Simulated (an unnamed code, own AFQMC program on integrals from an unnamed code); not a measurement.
# The palladium atom (triplet): quantum Monte Carlo beside coupled cluster, def2-TZVP

Aim: compute the palladium atom (triplet) with auxiliary-field quantum Monte Carlo on the same integrals as coupled cluster, and set the energies side by side.

Program: unnamed code, Gaussian basis, and an in-house AFQMC program on its integrals; all values are calculated. Level of theory: def2-TZVP, frozen cores. These are calculated values, not measurements.

The runs, in order: PBE (unrestricted); CCSD(T) on UHF; r2SCAN (unrestricted); CCSDT(Q) on UHF; PBE0 (unrestricted); B3LYP (unrestricted); CCSD(T) on UHF; wB97M-V (unrestricted); CCSD(T) on UHF; B2PLYP (unrestricted); Phaseless AFQMC, CISD trial on UHF.

**1. The atom**

A free atom, in its lowest state of this spin that the program finds. No spin-orbit coupling is included. Elements past krypton take def2 core potentials.

1 atom, charge 0, spin multiplicity 3.

**2. PBE (unrestricted)**

File in.yaml:

```yaml
crystal:
  periodic: [false, false, false]
  atoms:
    - {symbol: Pd, position_ang: [0.000000, 0.000000, 0.000000]}
basis:
  gaussian: {orbitals: def2-TZVP}
magnetization: {spin_polarized: true, initial_magnetization: 2}
hamiltonian: {xc: {name: PBE}}
output: {orbitals: {seedname: orbitals}}
```

Command:

```sh
dft run in.yaml --threads 1 --pin off --events-out ev --progress --plain --max-ram 5632MiB --backend cpu
```

The program printed:

```text
Functional definition: PBE
  name "PBE"
  cite "Perdew, Burke & Ernzerhof, Phys. Rev. Lett. 77, 3865 (1996) doi:10.1103/PhysRevLett.77.3865"
  parent pbe
  parameter kappa = 0.804
  parameter beta = 0.06672455060314922
  exchange = pbe_x(kappa = kappa, mu = beta*pi^2/3)
  correlation = pbe_c(beta = beta)
359 factors; their error is unknown
mean field evaluation 1: about -3477.2674 eV, gradient 2.4e1 eV
mean field evaluation 2: about -3462.5278 eV, gradient 6.6e1 eV
mean field evaluation 4: about -3478.8775 eV, gradient 8.3e0 eV
mean field evaluation 8: about -3478.9631 eV, gradient 6.0e0 eV
mean field evaluation 16: about -3479.0541 eV, gradient 5.0e-4 eV
mean field evaluation 32: about -3479.0395 eV, gradient 1.8e-1 eV
mean field evaluation 64: about -3479.0460 eV, gradient 7.9e-1 eV
mean field evaluation 96: about -3479.0465 eV, gradient 8.7e-2 eV
mean field evaluation 128: about -3479.0434 eV, gradient 7.8e-2 eV
mean field -3479.05405145 eV, -127.8528782034 hartree, gradient 6.1e-6 eV, S^2 2.000539; 9 other end points of the search recorded, 0 dependent functions left out
reference -3479.05408681 eV, -127.8528795027 hartree; 10, 8 occupied and 30, 32 virtual orbitals, 359 factors
Total energy: -3479.05408681 eV, -127.8528795027 hartree
```

Run time: 4 s. Hardware: 1 thread of AMD EPYC 7R13 (Zen 3), shared host; peak memory 1.5 GiB.

From the report: ⟨S²⟩ of the determinant 2.001 (pure triplet: 2.00).

**3. CCSD(T) on UHF**

in.yaml, as its differences from that of step 2:

```diff
@@ -7,3 +7,2 @@
 magnetization: {spin_polarized: true, initial_magnetization: 2}
-hamiltonian: {xc: {name: PBE}}
-output: {orbitals: {seedname: orbitals}}
+correlation: {method: ccsd_t, electrons: outside_noble_gas, hamiltonian_folder: ham}
```

Command:

```sh
dft run in.yaml --threads 1 --pin off --events-out ev --progress --plain --max-ram 16896MiB --backend cuda --devices 0, --max-vram 18GiB
```

The program printed, shortened:

```text
Functional definition: HF
  name "HF"
  cite "Fock, Z. Phys. 61, 126 (1930) doi:10.1007/BF01340294"
  parent pbe
[...]
266 factors; integrals over basis functions are off by at most 2.6e-4 eV
[...]
mean field -3456.71836302 eV, -127.0320567930 hartree, gradient 2.8e-6 eV, S^2 2.001849; 19 other end points of the search recorded, 0 dependent functions left out
determinant -3456.71836302 eV, -127.0320567930 hartree, with singles and doubles -3462.87102769 eV, -127.2581630492 hartree
determinant -3456.71831045 eV, -127.0320548610 hartree, with singles and doubles -3462.87104460 eV, -127.2581636708 hartree
determinant -3456.71794244 eV, -127.0320413370 hartree, with singles and doubles -3462.87116314 eV, -127.2581680270 hartree
determinant -3456.71788949 eV, -127.0320393912 hartree, with singles and doubles -3462.87118053 eV, -127.2581686662 hartree
[...]
determinant -3456.71836302 eV, -127.0320567930 hartree, with singles and doubles -3462.87125231 eV, -127.2581713039 hartree
determinant -3456.71831045 eV, -127.0320548610 hartree, with singles and doubles -3462.87126759 eV, -127.2581718655 hartree
determinant -3456.71794244 eV, -127.0320413370 hartree, with singles and doubles -3462.87137467 eV, -127.2581758004 hartree
determinant -3456.71788949 eV, -127.0320393912 hartree, with singles and doubles -3462.87138490 eV, -127.2581761767 hartree
4 core orbitals not correlated: weight in the atoms' cores, before any rotation towards them, 1.000 or more for the frozen orbitals, at most 0.000 for the correlated occupied ones
reference -3456.71836302 eV, -127.0320567930 hartree; 6, 4 occupied and 30, 32 virtual orbitals, 266 factors
second order -6.27477951 eV of doubles, -0.00000000 eV of singles
cycle   1  -6.15288838 eV  change    9.1e-7 eV  update   1.9e-6
perturbative correction -0.12124117 eV, -0.0044555309 hartree
Total energy: -3462.99249257 eV, -127.2626268012 hartree
```

Run time: 8 s. Hardware: 1 × NVIDIA H100 80GB HBM3 with 1 thread of AMD EPYC 7R13 (Zen 3), shared host; peak host memory 1.5 GiB.

From the report: ⟨S²⟩ of the determinant 2.002 (pure triplet: 2.00); correlation -6.2741 eV; T1 0.013; largest double amplitude 0.02.

This run also writes the integrals to the folder ham.

**4. r2SCAN (unrestricted)**

in.yaml, as its differences from that of step 3:

```diff
@@ -7,2 +7,2 @@
 magnetization: {spin_polarized: true, initial_magnetization: 2}
-correlation: {method: ccsd_t, electrons: outside_noble_gas, hamiltonian_folder: ham}
+hamiltonian: {xc: {name: r2SCAN}}
```

Command:

```sh
dft run in.yaml --threads 1 --pin off --events-out ev --progress --plain --max-ram 5632MiB --backend cpu
```

The program printed, shortened:

```text
Functional definition: r2SCAN
  name "r2SCAN"
  cite "Furness, Kaplan, Ning, Perdew & Sun, J. Phys. Chem. Lett. 11, 8208 (2020) doi:10.1021/acs.jpclett.0c02405"
  cite "Furness, Kaplan, Ning, Perdew & Sun, J. Phys. Chem. Lett. 11, 9248 (2020) doi:10.1021/acs.jpclett.0c03077"
  parent r2scan
[...]
359 factors; their error is unknown
[...]
mean field -3479.66726033 eV, -127.8754132138 hartree, gradient 9.3e-6 eV, S^2 2.001408; 10 other end points of the search recorded, 0 dependent functions left out
reference -3479.66727941 eV, -127.8754139150 hartree; 10, 8 occupied and 30, 32 virtual orbitals, 359 factors
Total energy: -3479.66727941 eV, -127.8754139150 hartree
```

It took 10 s on 1 thread of AMD EPYC 7R13 (Zen 3), shared host; peak memory 1.5 GiB.

From the report: ⟨S²⟩ of the determinant 2.001 (pure triplet: 2.00).

**5. CCSDT(Q) on UHF**

in.yaml, as its differences from that of step 4:

```diff
@@ -7,2 +7,2 @@
 magnetization: {spin_polarized: true, initial_magnetization: 2}
-hamiltonian: {xc: {name: r2SCAN}}
+correlation: {method: ccsdt_q, electrons: outside_noble_gas}
```

Command:

```sh
dft run in.yaml --threads 1 --pin off --events-out ev --progress --plain --max-ram 16896MiB --backend cuda --devices 0, --max-vram 18GiB
```

The program printed, shortened:

```text
Functional definition: HF
  name "HF"
  cite "Fock, Z. Phys. 61, 126 (1930) doi:10.1007/BF01340294"
  parent pbe
[...]
374 factors; integrals over basis functions are off by at most 3.4e-8 eV
[...]
mean field -3456.71836333 eV, -127.0320568044 hartree, gradient 2.8e-6 eV, S^2 2.001849; 19 other end points of the search recorded, 0 dependent functions left out
determinant -3456.71836333 eV, -127.0320568044 hartree, with singles and doubles -3462.87102895 eV, -127.2581630956 hartree
determinant -3456.71831075 eV, -127.0320548724 hartree, with singles and doubles -3462.87104591 eV, -127.2581637189 hartree
determinant -3456.71794275 eV, -127.0320413483 hartree, with singles and doubles -3462.87116447 eV, -127.2581680758 hartree
determinant -3456.71788980 eV, -127.0320394026 hartree, with singles and doubles -3462.87118175 eV, -127.2581687109 hartree
[...]
determinant -3456.71831075 eV, -127.0320548724 hartree, with singles and doubles -3462.87126886 eV, -127.2581719121 hartree
determinant -3456.71794275 eV, -127.0320413483 hartree, with singles and doubles -3462.87137573 eV, -127.2581758397 hartree
determinant -3456.71788980 eV, -127.0320394026 hartree, with singles and doubles -3462.87138622 eV, -127.2581762252 hartree
4 core orbitals not correlated: weight in the atoms' cores, before any rotation towards them, 1.000 or more for the frozen orbitals, at most 0.000 for the correlated occupied ones
reference -3456.71836333 eV, -127.0320568044 hartree; 6, 4 occupied and 30, 32 virtual orbitals, 374 factors
second order -6.27478352 eV of doubles, -0.00000000 eV of singles
cycle   1  -6.05769834 eV  change    2.2e-1 eV  update   5.5e-2
[...]
cycle  17  -6.27612776 eV  change   -4.4e-7 eV  update   6.9e-7
perturbative correction -0.00720631 eV, -0.0002648269 hartree
Total energy: -3463.00169740 eV, -127.2629650725 hartree
```

It took 9.5 s on 1 × NVIDIA H100 80GB HBM3 with 1 thread of AMD EPYC 7R13 (Zen 3), shared host; peak host memory 1.5 GiB.

From the report: ⟨S²⟩ of the determinant 2.002 (pure triplet: 2.00); correlation -6.2833 eV; T1 0.012; largest double amplitude 0.03.

**6. PBE0 (unrestricted)**

in.yaml, as its differences from that of step 5:

```diff
@@ -7,2 +7,3 @@
 magnetization: {spin_polarized: true, initial_magnetization: 2}
-correlation: {method: ccsdt_q, electrons: outside_noble_gas}
+hamiltonian: {xc: {name: PBE0}}
+output: {orbitals: {seedname: orbitals}}
```

Command:

```sh
dft run in.yaml --threads 1 --pin off --events-out ev --progress --plain --max-ram 5632MiB --backend cpu
```

The program printed, shortened:

```text
Functional definition: PBE0
  name "PBE0"
  cite "Adamo & Barone, J. Chem. Phys. 110, 6158 (1999) doi:10.1063/1.478522"
  cite "Perdew, Burke & Ernzerhof, Phys. Rev. Lett. 77, 3865 (1996) doi:10.1103/PhysRevLett.77.3865"
  parent pbe
[...]
266 factors; integrals over basis functions are off by at most 2.6e-4 eV
[...]
mean field -3478.45749588 eV, -127.8309551904 hartree, gradient 4.3e-6 eV, S^2 2.000635; 10 other end points of the search recorded, 0 dependent functions left out
reference -3478.45752175 eV, -127.8309561410 hartree; 10, 8 occupied and 30, 32 virtual orbitals, 266 factors
Total energy: -3478.45752175 eV, -127.8309561410 hartree
```

Wall time 5.5 s (1 thread of AMD EPYC 7R13 (Zen 3), shared host); peak memory 1.5 GiB.

From the report: ⟨S²⟩ of the determinant 2.001 (pure triplet: 2.00).

**7. B3LYP (unrestricted)**

in.yaml, as its differences from that of step 6:

```diff
@@ -7,3 +7,2 @@
 magnetization: {spin_polarized: true, initial_magnetization: 2}
-hamiltonian: {xc: {name: PBE0}}
-output: {orbitals: {seedname: orbitals}}
+hamiltonian: {xc: {name: B3LYP}}
```

Launched as before.

The program printed, shortened:

```text
Functional definition: B3LYP
  name "B3LYP"
  cite "Stephens, Devlin, Chabalowski & Frisch, J. Phys. Chem. 98, 11623 (1994) doi:10.1021/j100096a001"
  cite "Becke, Phys. Rev. A 38, 3098 (1988) doi:10.1103/PhysRevA.38.3098"
  cite "Lee, Yang & Parr, Phys. Rev. B 37, 785 (1988) doi:10.1103/PhysRevB.37.785"
  cite "Vosko, Wilk & Nusair, Can. J. Phys. 58, 1200 (1980) doi:10.1139/p80-159"
[...]
359 factors; their error is unknown
[...]
mean field -3480.05577690 eV, -127.8896909346 hartree, gradient 7.0e-6 eV, S^2 2.000290; 5 other end points of the search recorded, 0 dependent functions left out
reference -3480.05593047 eV, -127.8896965780 hartree; 10, 8 occupied and 30, 32 virtual orbitals, 359 factors
Total energy: -3480.05593047 eV, -127.8896965780 hartree
```

It took 3.1 s on 1 thread of AMD EPYC 7R13 (Zen 3), shared host; peak memory 1.5 GiB.

From the report: ⟨S²⟩ of the determinant 2.000 (pure triplet: 2.00).

(Part 1 of 2 ends here.)
